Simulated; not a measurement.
# CaO: structure types compared

Aim: relax 2 candidate structures of CaO by the same steps and rank them by energy.

Program: an electronic-structure code. Level of theory: DFT PBE, scalar-relativistic, plane waves, PAW. These are calculated values, not measurements.

### 1 The structure to begin with

Symmetry: Fm-3m, No. 225, cubic system. The conventional cell has a = 4.807 Å, b = 4.807 Å, c = 4.807 Å, α = 90.00°, β = 90.00°, γ = 90.00°. Ca (site symmetry m-3m) is surrounded by 6 O at 2.40 Å. O (site symmetry m-3m) is surrounded by 6 Ca at 2.40 Å.

Coordinates:

```cif
data_structure
_symmetry_space_group_name_H-M 'Fm-3m'
_symmetry_Int_Tables_number 225
_cell_length_a 4.8071
_cell_length_b 4.8071
_cell_length_c 4.8071
_cell_angle_alpha 90.000
_cell_angle_beta 90.000
_cell_angle_gamma 90.000
_cell_volume 111.08
loop_
_atom_site_label
_atom_site_type_symbol
_atom_site_symmetry_multiplicity
_atom_site_Wyckoff_symbol
_atom_site_fract_x
_atom_site_fract_y
_atom_site_fract_z
_atom_site_occupancy
Ca1 Ca 4 a 0.00000 0.00000 0.00000 1
O1 O 4 b 0.50000 0.00000 0.00000 1
```

This is candidate A: structure listed in a database for this formula (Fm-3m, No. 225).

### 2 Quick check of gap, pressure and forces (candidate A)

File input.yaml:

```yaml
crystal:
  lattice:
    - [0.0, 2.403555696, 2.403555696]
    - [2.403555696, 0.0, 2.403555696]
    - [2.403555696, 2.403555696, 0.0]
  atoms:
    - { symbol: Ca, position: [0.0, 0.0, 0.0] }
    - { symbol: O, position: [0.5, 0.5, 0.5] }
basis:
  ecutwfc: 420
kpoints:
  mp_grid: { grid: [6, 6, 6] }
hamiltonian:
  xc: pbe
scf:
  occupations: { method: gaussian, width: 0.1 }
  lower_state_search: "off"
output:
  forces: true
  stress: true
  eigenvalues: true
```

On the command line:

```sh
dft run input.yaml --threads 1 --pin off --max-ram 2560MiB --backend cpu --events-out ev --progress --plain --runs-dir out
```

Standard output:

```text
Warning: RAYON_NUM_THREADS=1 ignored (pool sized by the plan → 1); use --threads N
Engine: dft, aarch64-unknown-linux-gnu
Pseudopotentials: kind: paw
Pseudopotential: Ca, paw, valence charge 10, recommended cutoff 420 eV (normal), Ca.paw
Pseudopotential: O, paw, valence charge 6, recommended cutoff 420 eV (normal), O.paw
Functional definition: PBE
  parameter kappa = 0.804
  parameter beta = 0.06672455060314922
  exchange = pbe_x(kappa = kappa, mu = beta*pi^2/3)
  correlation = pbe_c(beta = beta)
Crystal: 2 atoms, lattice volume = 27.771 Å³
Basis set: ecut = 420 eV, 537 PW (Γ), exchange–correlation on 48×48×48 points (8 copies of the dense FFT grid, shifted against one another)
Bands: 12, of which v1, the nominal top of the filled ones, is band 8 counted from 1 (7 counted from 0)
Symmetry: 48 space group operations
Space group: Fm-3m (ITA 225), of the structure as read, at distance tolerance 3.0e-5 Å
k-points: 16 of 216
Non-local potential: Ca, projectors of the file, l = 0: 3, l = 1: 2, l = 2: 2
Non-local potential: O, projectors of the file, l = 0: 2, l = 1: 2, l = 2: 1
PAW form: soft (Blöchl's): semilocal exchange-correlation on the pseudo side does not see the compensation charge
PAW one-centre angular grid: Ca, 110 points (default); XC on 64 Gauss nodes
PAW one-centre angular grid: O, 110 points (default); XC on 64 Gauss nodes
Initial density: superposition of atomic densities (neutral atoms: chi_scale 0, normalization atom), corrected by the library's trained network
Initial wavefunctions: pseudopotential atomic-orbital guess
Functional: x = pbe(κ = 0.804, μ = 0.2195149727645171), c = pbe(β = 0.06672455060314922)
SCF iter   1: F=—  HF=-2387.720278 eV  |F-HF|=—  |Δ(HF+E_count)|=         —  Δρ=1.08e-3  dr2=2.57e-4  ethr=1.77e-3  ⟨swp⟩=7.1  Hψ=1307  notcnv=0
preconditioner: auto → none  [insulator: Δε(μ)=3.653 eV  Ē_g=18.111 eV  σ=0.100 eV  W_gap=1.00  n_scr=8 (ndim 8)  ℏωp=26.4 eV  f_vac=0.000  D(μ)=0.00/eV (n_scr^D=0)  ε∞_Penn≈3.1]
SCF iter   2: F=—  HF=-2387.720533 eV  |F-HF|=—  |Δ(HF+E_count)|=   2.55e-4  Δρ=1.96e-3  dr2=1.02e-3  ethr=1.60e-6  ⟨swp⟩=2.1  Hψ=442  notcnv=0
SCF iter   3: F=—  HF=-2387.720345 eV  |F-HF|=—  |Δ(HF+E_count)|=   1.88e-4  Δρ=6.89e-4  dr2=1.36e-4  ethr=1.60e-6  ⟨swp⟩=2.0  Hψ=249  notcnv=0
SCF iter   4: F=—  HF=-2387.720357 eV  |F-HF|=—  |Δ(HF+E_count)|=   1.23e-5  Δρ=1.71e-4  dr2=6.67e-6  ethr=8.48e-7  ⟨swp⟩=2.0  Hψ=246  notcnv=0
SCF iter   5: F=—  HF=-2387.720381 eV  |F-HF|=—  |Δ(HF+E_count)|=   2.41e-5  Δρ=1.21e-4  dr2=4.29e-6  ethr=4.17e-8  ⟨swp⟩=1.0  Hψ=192  notcnv=0
SCF iter   6: F=—  HF=-2387.720380 eV  |F-HF|=—  |Δ(HF+E_count)|=   7.86e-7  Δρ=5.71e-5  dr2=9.44e-7  ethr=2.68e-8  ⟨swp⟩=1.4  Hψ=198  notcnv=0
SCF iter   7: F=—  HF=-2387.720380 eV  |F-HF|=—  |Δ(HF+E_count)|=   1.98e-7  Δρ=1.89e-5  dr2=1.03e-7  ethr=5.90e-9  ⟨swp⟩=1.9  Hψ=215  notcnv=0
SCF iter   8: F=-2387.720380 eV  HF=-2387.720380 eV  |F-HF|=8.64e-9  |Δ(HF+E_count)|=   2.19e-8  Δρ=5.93e-6  dr2=1.00e-8  ethr=6.25e-10  ⟨swp⟩=4.0  Hψ=491  notcnv=0
SCF 1 converged in 8 iterations: F = -2387.720380 eV  dr2 = 1.00e-8
SCF converged after 8 iterations
Free energy (F): -2387.720380 eV
Harris-Foulkes:  -2387.720380 eV  (|F-HF|=8.64e-9)
Internal energy: -2387.720380 eV  (E = F + TS)
E sigma→0 (E₀):  -2387.720380 eV
Fermi energy:    9.516812 eV
--- Per-component energies (eV) ---
  E_band       = -101.000048
  E_kinetic    = 456.215162
  E_local      = -891.827378  (includes V_loc(G=0)·N_el)
  E_nonlocal   = 111.493001
  E_hartree    = 295.781879
  E_xc         = -213.316158
  E_vxc        = -268.385488  (∫ρ·V_xc dr)
  E_paw        = -1016.307178  (= ΣΔE_a)
  E_vpaw       = -100.059855  (= ΣTr[D̂ρ^β])
  E_aug_tail   = 0.002429  (compensation charges beyond the density's cutoff)
  E_ewald      = -1129.762138
  E_smearing   = -0.000000  (= −TS)
  E_closure    = 0.000000  (closes the sum)
  Σ components = -2387.720380   (vs F -2387.720380, Δ=0.00e0)
--- Forces (eV/Å), atoms counted from 1 ---
  atom   1  Ca    -0.00000000     0.00000000    -0.00000000
  atom   2  O      0.00000000     0.00000000    -0.00000000
  max |Σ_I F_I| component: 1.83e-29 eV/Å
--- Stress (GPa, compression-positive) ---
        1.606131       0.000000       0.000000
        0.000000       1.606131      -0.000000
       -0.000000      -0.000000       1.606131
  P = ⅓ Tr σ = 1.6061 GPa (16.061 kbar)
--- Band table (eV; the first three rows and the last of 16) ---
  k-point 0: bands = ["-29.9515", "-10.7170", "-10.7170", "-10.7170", "-7.8259", "7.6894", "7.6894", "7.6894", "12.4166", "13.9259", "13.9259", "13.9259"]
  k-point 1: bands = ["-29.9262", "-11.0590", "-10.7305", "-10.7305", "-7.4672", "6.8360", "7.3433", "7.3433", "13.5201", "13.9036", "14.3812", "14.3812"]
  k-point 2: bands = ["-29.8751", "-11.5966", "-10.7570", "-10.7570", "-6.8916", "5.5854", "6.7554", "6.7554", "14.2307", "15.4276", "15.4276", "15.4407"]
  k-point 15: bands = ["-29.8182", "-11.2236", "-11.0946", "-11.0379", "-7.3012", "6.4808", "6.6237", "6.8840", "12.7233", "15.3604", "16.0283", "17.2265"]
```

Wall time 0.6 s (1 thread of Arm Neoverse V1, shared host); peak memory 0.25 GiB.

Read-out: pressure 1.6 GPa, largest force 0.00 eV/Å, gap on this mesh 3.65 eV. By this gap the next run takes a mesh of 8×8×8 and a smearing of 0.02 eV.

### 3 The relaxation (candidate A)

input.yaml, as its differences from that of step 2:

```diff
@@ -11,3 +11,3 @@
 kpoints:
-  mp_grid: { grid: [6, 6, 6] }
+  mp_grid: { grid: [8, 8, 8] }
 hamiltonian:
@@ -15,4 +15,3 @@
 scf:
-  occupations: { method: gaussian, width: 0.1 }
-  lower_state_search: "off"
+  occupations: { method: gaussian, width: 0.02 }
 output:
@@ -21 +20,6 @@
   eigenvalues: true
+relax:
+  adjacent_minimum: "off"
+  f_tol: 0.01
+  max_steps: 80
+  cell: { stress_tol: 0.05 }
```

On the command line:

```sh
dft run input.yaml --threads 1 --pin off --max-ram 2560MiB --backend cpu --events-out ev --progress --plain --runs-dir out
```

Standard output:

```text
Warning: RAYON_NUM_THREADS=1 ignored (pool sized by the plan → 1); use --threads N
[... 9 set-up lines as earlier in the session ...]
Crystal: 2 atoms, lattice volume = 27.771 Å³
Basis set: ecut = 420 eV, 537 PW (Γ), exchange–correlation on 48×48×48 points (8 copies of the dense FFT grid, shifted against one another)
Bands: 12, of which v1, the nominal top of the filled ones, is band 8 counted from 1 (7 counted from 0)
[... 2 set-up lines as earlier in the session ...]
k-points: 29 of 512
[... 8 set-up lines as earlier in the session ...]
SCF iter   1: F=—  HF=-2387.720589 eV  |F-HF|=—  |Δ(HF+E_count)|=         —  Δρ=1.29e-3  dr2=3.86e-4  ethr=1.77e-3  ⟨swp⟩=7.6  Hψ=2470  notcnv=0
preconditioner: auto → none  [insulator: Δε(μ)=3.653 eV  Ē_g=18.111 eV  σ=0.020 eV  W_gap=1.00  n_scr=8 (ndim 8)  ℏωp=26.4 eV  f_vac=0.000  D(μ)=0.00/eV (n_scr^D=0)  ε∞_Penn≈3.1]
SCF iter   2: F=—  HF=-2387.720939 eV  |F-HF|=—  |Δ(HF+E_count)|=   3.49e-4  Δρ=2.40e-3  dr2=1.53e-3  ethr=2.41e-6  ⟨swp⟩=2.1  Hψ=880  notcnv=0
SCF iter   3: F=—  HF=-2387.720651 eV  |F-HF|=—  |Δ(HF+E_count)|=   2.88e-4  Δρ=8.43e-4  dr2=2.03e-4  ethr=2.41e-6  ⟨swp⟩=2.0  Hψ=481  notcnv=0
SCF iter   4: F=—  HF=-2387.720646 eV  |F-HF|=—  |Δ(HF+E_count)|=   4.21e-6  Δρ=1.22e-4  dr2=2.81e-6  ethr=1.27e-6  ⟨swp⟩=2.0  Hψ=435  notcnv=0
SCF iter   5: F=—  HF=-2387.720669 eV  |F-HF|=—  |Δ(HF+E_count)|=   2.29e-5  Δρ=1.18e-4  dr2=4.05e-6  ethr=1.76e-8  ⟨swp⟩=2.0  Hψ=454  notcnv=0
SCF iter   6: F=—  HF=-2387.720669 eV  |F-HF|=—  |Δ(HF+E_count)|=   7.52e-7  Δρ=5.47e-5  dr2=8.59e-7  ethr=1.76e-8  ⟨swp⟩=2.0  Hψ=390  notcnv=0
SCF iter   7: F=-2387.720668 eV  HF=-2387.720668 eV  |F-HF|=8.08e-8  |Δ(HF+E_count)|=   1.68e-7  Δρ=1.80e-5  dr2=9.42e-8  ethr=6.25e-10  ⟨swp⟩=3.0  Hψ=1181  notcnv=0
SCF 1 converged in 7 iterations: F = -2387.720668 eV  dr2 = 9.42e-8
relax step   1: F+E_penalty+E_count = -2387.72066837 eV  Δ(F+E_penalty+E_count) = +0.000e0 eV  max|allowed force component| = 8.645e-30 eV/Å  Δτ_max = 0.0000 Å  P = +1.606 GPa  Ω = 27.771 Å³  (7 SCF iters, dr2 threshold 1.00e-7 eV, accepted)
Crystal: 2 atoms, lattice volume = 28.246 Å³
Initial density: handed on by an earlier stage of this run
Initial wavefunctions: those handed on with the density
iter 1 solved again at ethr=1.05e-6 eV; its pass at ethr=3.10e-3 eV (dr2=1.68e-4 eV) is discarded
SCF iter   1: F=—  HF=-2387.721265 eV  |F-HF|=—  |Δ(HF+E_count)|=         —  Δρ=7.77e-4  dr2=1.60e-4  ethr=1.05e-6  ⟨swp⟩=1.3  Hψ=2478  notcnv=0
preconditioner: auto → none  [insulator: Δε(μ)=3.667 eV  Ē_g=18.047 eV  σ=0.020 eV  W_gap=1.00  n_scr=8 (ndim 8)  ℏωp=26.1 eV  f_vac=0.000  D(μ)=0.00/eV (n_scr^D=0)  ε∞_Penn≈3.1]
SCF iter   2: F=—  HF=-2387.721282 eV  |F-HF|=—  |Δ(HF+E_count)|=   1.68e-5  Δρ=3.29e-4  dr2=2.26e-5  ethr=1.00e-6  ⟨swp⟩=2.0  Hψ=661  notcnv=0
SCF iter   3: F=—  HF=-2387.721299 eV  |F-HF|=—  |Δ(HF+E_count)|=   1.68e-5  Δρ=1.02e-4  dr2=2.53e-6  ethr=1.41e-7  ⟨swp⟩=2.9  Hψ=603  notcnv=0
SCF iter   4: F=—  HF=-2387.721302 eV  |F-HF|=—  |Δ(HF+E_count)|=   3.01e-6  Δρ=1.43e-4  dr2=4.88e-6  ethr=1.58e-8  ⟨swp⟩=2.0  Hψ=464  notcnv=0
SCF iter   5: F=-2387.721301 eV  HF=-2387.721301 eV  |F-HF|=1.41e-8  |Δ(HF+E_count)|=   1.13e-6  Δρ=1.30e-5  dr2=2.83e-8  ethr=1.25e-9  ⟨swp⟩=3.0  Hψ=1237  notcnv=0
SCF 2 converged in 5 iterations: F = -2387.721301 eV  dr2 = 2.83e-8
relax step   2: F+E_penalty+E_count = -2387.72130084 eV  Δ(F+E_penalty+E_count) = -6.325e-4 eV  max|allowed force component| = 4.234e-29 eV/Å  Δτ_max = 0.0000 Å  P = -0.319 GPa  Ω = 28.246 Å³  energy of the carried Pulay correction = -1.239e-3 eV  (5 SCF iters, dr2 threshold 2.00e-7 eV, accepted)
Crystal: 2 atoms, lattice volume = 28.166 Å³
iter 1 solved again at ethr=3.04e-8 eV; its pass at ethr=3.10e-3 eV (dr2=4.86e-6 eV) is discarded
SCF iter   1: F=—  HF=-2387.721563 eV  |F-HF|=—  |Δ(HF+E_count)|=         —  Δρ=1.32e-4  dr2=4.35e-6  ethr=3.04e-8  ⟨swp⟩=2.0  Hψ=2397  notcnv=0
preconditioner: auto → none  [insulator: Δε(μ)=3.657 eV  Ē_g=18.055 eV  σ=0.020 eV  W_gap=1.00  n_scr=8 (ndim 8)  ℏωp=26.2 eV  f_vac=0.000  D(μ)=0.00/eV (n_scr^D=0)  ε∞_Penn≈3.1]
SCF iter   2: F=—  HF=-2387.721588 eV  |F-HF|=—  |Δ(HF+E_count)|=   2.51e-5  Δρ=5.66e-5  dr2=6.10e-7  ethr=2.72e-8  ⟨swp⟩=2.4  Hψ=589  notcnv=0
SCF iter   3: F=-2387.721589 eV  HF=-2387.721589 eV  |F-HF|=3.62e-8  |Δ(HF+E_count)|=   3.22e-7  Δρ=1.32e-5  dr2=3.09e-8  ethr=1.25e-9  ⟨swp⟩=5.0  Hψ=1523  notcnv=0
SCF 3 converged in 3 iterations: F = -2387.721589 eV  dr2 = 3.09e-8
relax step   3: F+E_penalty+E_count = -2387.72158875 eV  Δ(F+E_penalty+E_count) = -2.879e-4 eV  max|allowed force component| = 2.222e-29 eV/Å  Δτ_max = 0.0000 Å  P = -0.006 GPa  Ω = 28.166 Å³  energy of the carried Pulay correction = -1.032e-3 eV  (3 SCF iters, dr2 threshold 2.00e-7 eV, accepted)
Initial wavefunctions: pseudopotential atomic-orbital guess (no wavefunctions were taken with the density)
iter 1 solved again at ethr=5.52e-6 eV; its pass at ethr=3.10e-3 eV (dr2=8.83e-4 eV) is discarded
SCF iter   1: F=—  HF=-2387.722672 eV  |F-HF|=—  |Δ(HF+E_count)|=         —  Δρ=1.96e-4  dr2=8.02e-7  ethr=5.52e-6  ⟨swp⟩=2.5  Hψ=3209  notcnv=0
eigensolver tolerance schedule: the retry pair's looser diagonalisation over-reported the residual by 1099.80 of it (diagonalisation noise at an unbounded share of the residual, at the tolerance the schedule requests for it); recorded, not acted on — ethr = c·dr2/N_el stays at c = 1.0e-1
preconditioner: auto → none  [insulator: Δε(μ)=3.658 eV  Ē_g=18.056 eV  σ=0.020 eV  W_gap=1.00  n_scr=8 (ndim 8)  ℏωp=26.2 eV  f_vac=0.000  D(μ)=0.00/eV (n_scr^D=0)  ε∞_Penn≈3.1]
SCF iter   2: F=—  HF=-2387.722770 eV  |F-HF|=—  |Δ(HF+E_count)|=   9.79e-5  Δρ=9.97e-5  dr2=5.14e-7  ethr=5.01e-9  ⟨swp⟩=2.1  Hψ=507  notcnv=0
SCF iter   3: F=—  HF=-2387.722787 eV  |F-HF|=—  |Δ(HF+E_count)|=   1.67e-5  Δρ=5.80e-5  dr2=1.84e-7  ethr=3.21e-9  ⟨swp⟩=2.0  Hψ=444  notcnv=0
SCF iter   4: F=—  HF=-2387.722794 eV  |F-HF|=—  |Δ(HF+E_count)|=   7.09e-6  Δρ=4.15e-6  dr2=1.28e-9  ethr=1.15e-9  ⟨swp⟩=2.0  Hψ=464  notcnv=0
SCF iter   5: F=—  HF=-2387.722794 eV  |F-HF|=—  |Δ(HF+E_count)|=   2.75e-8  Δρ=8.06e-7  dr2=6.95e-11  ethr=8.01e-12  ⟨swp⟩=2.1  Hψ=439  notcnv=0
SCF iter   6: F=-2387.722794 eV  HF=-2387.722794 eV  |F-HF|=1.27e-11  |Δ(HF+E_count)|=  1.01e-10  Δρ=8.09e-8  dr2=3.39e-13  ethr=1.00e-12  ⟨swp⟩=5.0  Hψ=1267  notcnv=0
SCF 4 converged in 6 iterations: F = -2387.722794 eV  dr2 = 3.39e-13
relax step   4: F+E_penalty+E_count = -2387.72279364 eV  Δ(F+E_penalty+E_count) = -1.205e-3 eV  max|allowed force component| = 1.032e-29 eV/Å  Δτ_max = 0.0000 Å  P = +0.067 GPa  Ω = 28.166 Å³  stress off target by 6.68e-2 GPa  SCF on the basis re-selected at this cell (its energy is not comparable with the rows above)  (6 SCF iters)
basis re-selected at this cell: Δ(F+E_penalty+E_count) = -1.205e-3 eV, ΔP = +0.072 GPa vs the last step (what re-selecting the basis moved, of the pressure what is left beyond the Pulay correction that the steps carried, after the strain that the cell walked since its last selection, with what the two solves' SCF thresholds leave and, on support functions, any second-order correction that the steps lacked; it is no measure of the basis error at this ecutwfc). This SCF's stress stands 6.68e-2 GPa from its target on what of the cell is left free (relax.cell.stress_tol is 5.00e-2 GPa) and its largest allowed force component is 1.03e-29 eV/Å (relax.f_tol is 1.00e-2 eV/Å): not within both, so this SCF does not close the relaxation
Crystal: 2 atoms, lattice volume = 28.183 Å³
iter 1 solved again at ethr=1.43e-9 eV; its pass at ethr=3.10e-3 eV (dr2=2.29e-7 eV) is discarded
SCF iter   1: F=—  HF=-2387.722728 eV  |F-HF|=—  |Δ(HF+E_count)|=         —  Δρ=2.73e-5  dr2=2.01e-7  ethr=1.43e-9  ⟨swp⟩=2.0  Hψ=2397  notcnv=0
preconditioner: auto → none  [insulator: Δε(μ)=3.658 eV  Ē_g=18.053 eV  σ=0.020 eV  W_gap=1.00  n_scr=8 (ndim 8)  ℏωp=26.2 eV  f_vac=0.000  D(μ)=0.00/eV (n_scr^D=0)  ε∞_Penn≈3.1]
SCF iter   2: F=—  HF=-2387.722754 eV  |F-HF|=—  |Δ(HF+E_count)|=   2.53e-5  Δρ=1.19e-5  dr2=2.84e-8  ethr=1.26e-9  ⟨swp⟩=2.0  Hψ=580  notcnv=0
SCF iter   3: F=-2387.722754 eV  HF=-2387.722754 eV  |F-HF|=1.78e-9  |Δ(HF+E_count)|=   2.07e-8  Δρ=3.50e-6  dr2=2.86e-9  ethr=6.98e-11  ⟨swp⟩=4.0  Hψ=981  notcnv=0
SCF 5 converged in 3 iterations: F = -2387.722754 eV  dr2 = 2.86e-9
relax step   5: F+E_penalty+E_count = -2387.72275355 eV  Δ(F+E_penalty+E_count) = +4.009e-5 eV  max|allowed force component| = 7.133e-30 eV/Å  Δτ_max = 0.0000 Å  P = +0.002 GPa  Ω = 28.183 Å³  energy of the carried Pulay correction = -4.373e-5 eV  (3 SCF iters, dr2 threshold 1.12e-8 eV, accepted)
iter 1 solved again at ethr=5.34e-6 eV; its pass at ethr=3.10e-3 eV (dr2=8.54e-4 eV) is discarded
SCF iter   1: F=—  HF=-2387.722728 eV  |F-HF|=—  |Δ(HF+E_count)|=         —  Δρ=3.66e-6  dr2=2.59e-9  ethr=5.34e-6  ⟨swp⟩=2.5  Hψ=3218  notcnv=0
eigensolver tolerance schedule: the retry pair's looser diagonalisation over-reported the residual by 329429.34 of it (diagonalisation noise at an unbounded share of the residual, at the tolerance the schedule requests for it); recorded, not acted on — ethr = c·dr2/N_el stays at c = 1.0e-1
SCF iter   2: F=—  HF=-2387.722754 eV  |F-HF|=—  |Δ(HF+E_count)|=   2.58e-5  Δρ=1.99e-6  dr2=6.17e-10  ethr=1.62e-11  ⟨swp⟩=3.3  Hψ=758  notcnv=0
SCF iter   3: F=—  HF=-2387.722754 eV  |F-HF|=—  |Δ(HF+E_count)|=  9.72e-10  Δρ=9.58e-7  dr2=1.83e-10  ethr=3.86e-12  ⟨swp⟩=2.8  Hψ=572  notcnv=0
SCF iter   4: F=—  HF=-2387.722754 eV  |F-HF|=—  |Δ(HF+E_count)|=  3.64e-11  Δρ=7.31e-7  dr2=1.58e-10  ethr=1.14e-12  ⟨swp⟩=2.0  Hψ=466  notcnv=0
SCF iter   5: F=-2387.722754 eV  HF=-2387.722754 eV  |F-HF|=5.91e-12  |Δ(HF+E_count)|=  2.23e-11  Δρ=2.48e-7  dr2=1.82e-11  ethr=1.00e-12  ⟨swp⟩=3.9  Hψ=1403  notcnv=0
SCF 6 converged in 5 iterations: F = -2387.722754 eV  dr2 = 1.82e-11
relax step   6: F+E_penalty+E_count = -2387.72275355 eV  Δ(F+E_penalty+E_count) = -8.145e-10 eV  max|allowed force component| = 4.043e-30 eV/Å  Δτ_max = 0.0000 Å  P = +0.003 GPa  Ω = 28.183 Å³  stress off target by 2.79e-3 GPa  SCF on the basis re-selected at this cell (its energy is not comparable with the rows above)  (5 SCF iters)
basis re-selected at this cell: Δ(F+E_penalty+E_count) = -8.145e-10 eV, ΔP = +0.001 GPa vs the last step (what re-selecting the basis moved, of the pressure what is left beyond the Pulay correction that the steps carried, after the strain that the cell walked since its last selection, with what the two solves' SCF thresholds leave and, on support functions, any second-order correction that the steps lacked; it is no measure of the basis error at this ecutwfc). This SCF's stress stands 2.79e-3 GPa from its target on what of the cell is left free (relax.cell.stress_tol is 5.00e-2 GPa) and its largest allowed force component is 4.04e-30 eV/Å (relax.f_tol is 1.00e-2 eV/Å): within both
SCF converged after 5 iterations
Free energy (F): -2387.722754 eV
Harris-Foulkes:  -2387.722754 eV  (|F-HF|=5.91e-12)
Internal energy: -2387.722754 eV  (E = F + TS)
E sigma→0 (E₀):  -2387.722754 eV
Fermi energy:    9.357086 eV
--- Per-component energies (eV) ---
  E_band       = -103.957039
  E_kinetic    = 455.689664
  E_local      = -899.508401  (includes V_loc(G=0)·N_el)
  E_nonlocal   = 111.438774
  E_hartree    = 298.299489
  E_xc         = -213.170874
  E_vxc        = -268.185049  (∫ρ·V_xc dr)
  E_paw        = -1016.248406  (= ΣΔE_a)
  E_vpaw       = -99.993468  (= ΣTr[D̂ρ^β])
  E_aug_tail   = 0.002388  (compensation charges beyond the density's cutoff)
  E_ewald      = -1124.225387
  E_smearing   = -0.000000  (= −TS)
  E_closure    = 0.000000  (closes the sum)
  Σ components = -2387.722754   (vs F -2387.722754, Δ=0.00e0)
--- Forces (eV/Å), atoms counted from 1 ---
  atom   1  Ca    -0.00000000     0.00000000     0.00000000
  atom   2  O      0.00000000    -0.00000000     0.00000000
  max |Σ_I F_I| component: 9.80e-30 eV/Å
--- Stress (GPa, compression-positive) ---
        0.002794      -0.000000      -0.000000
       -0.000000       0.002794      -0.000000
       -0.000000      -0.000000       0.002794
  P = ⅓ Tr σ = 0.0028 GPa (0.028 kbar)
--- Band table (eV; the first three rows and the last of 29) ---
  k-point 0: bands = ["-30.1740", "-10.9497", "-10.9497", "-10.9497", "-7.9595", "7.5282", "7.5282", "7.5282", "12.1359", "13.7275", "13.7275", "13.7275"]
  k-point 1: bands = ["-30.1601", "-11.1434", "-10.9573", "-10.9573", "-7.7553", "7.0013", "7.3256", "7.3256", "12.8157", "13.6853", "13.9852", "13.9852"]
  k-point 2: bands = ["-30.1265", "-11.5377", "-10.9754", "-10.9754", "-7.3342", "6.0195", "6.8900", "6.8900", "13.7426", "14.2679", "14.6610", "14.6610"]
  k-point 28: bands = ["-30.0490", "-11.3457", "-11.3434", "-11.3434", "-7.3669", "6.2745", "6.4744", "6.4744", "13.8028", "13.8028", "15.8134", "16.9665"]
--- Relaxed structure (4 steps of the walk, 4 accepted, 2 SCFs on fresh bases) ---
  F+E_penalty+E_count = -2387.72275355 eV   max|allowed force component| = 4.043e-30 eV/Å   (the final SCF, on the basis selected at the relaxed cell)
  cell:  # Å, volume = 28.1834 Å³
    - [3.5667604230269127e-34, 2.415393082428925, 2.415393082428925]
    - [2.415393082428925, 1.6814727708555446e-33, 2.415393082428925]
    - [2.415393082428925, 2.415393082428925, 1.6305190505265886e-33]
  atoms:
    - { symbol: Ca, position: [-6.2600287207221335e-37, 2.086676240405387e-36, 4.173352480131827e-37] }
    - { symbol: O, position: [0.5, 0.5, 0.5] }
```

It took 5.1 s on 1 thread of Arm Neoverse V1, shared host; peak memory 0.27 GiB.

Step by step:

| step | energy from step 1 (eV/cell) | largest force component (eV/Å) | pressure (GPa) | volume (Å³) |
| --- | --- | --- | --- | --- |
| 1 | 0.0000 | 0.0000 | 1.61 | 27.77 |
| 2 | -0.0006 | 0.0000 | -0.32 | 28.25 |
| 3 | -0.0009 | 0.0000 | -0.01 | 28.17 |
| 4 | -0.0021 | 0.0000 | 0.07 | 28.17 |
| 5 | -0.0021 | 0.0000 | 0.00 | 28.18 |
| 6 | -0.0021 | 0.0000 | 0.00 | 28.18 |

Step 1 is the start. Steps 4, 6 each repeat the geometry before them on a plane-wave basis chosen anew, so the energy can jump there without any move.

Lengths and angles in the start's conventional setting:

|  | before | after | change |
| --- | --- | --- | --- |
| a (Å) | 4.807 | 4.831 | +0.5 % |
| b (Å) | 4.807 | 4.831 | +0.5 % |
| c (Å) | 4.807 | 4.831 | +0.5 % |
| volume (Å³/atom) | 13.89 | 14.09 | +1.5 % |
| shortest distance (Å) | 2.404 | 2.415 | +0.5 % |
| space group (0.01 Å) | Fm-3m | Fm-3m | same |

The run keeps the 48 symmetry operations of the start, so it could not have lowered the symmetry.

(Part 1 of 4 ends here.)
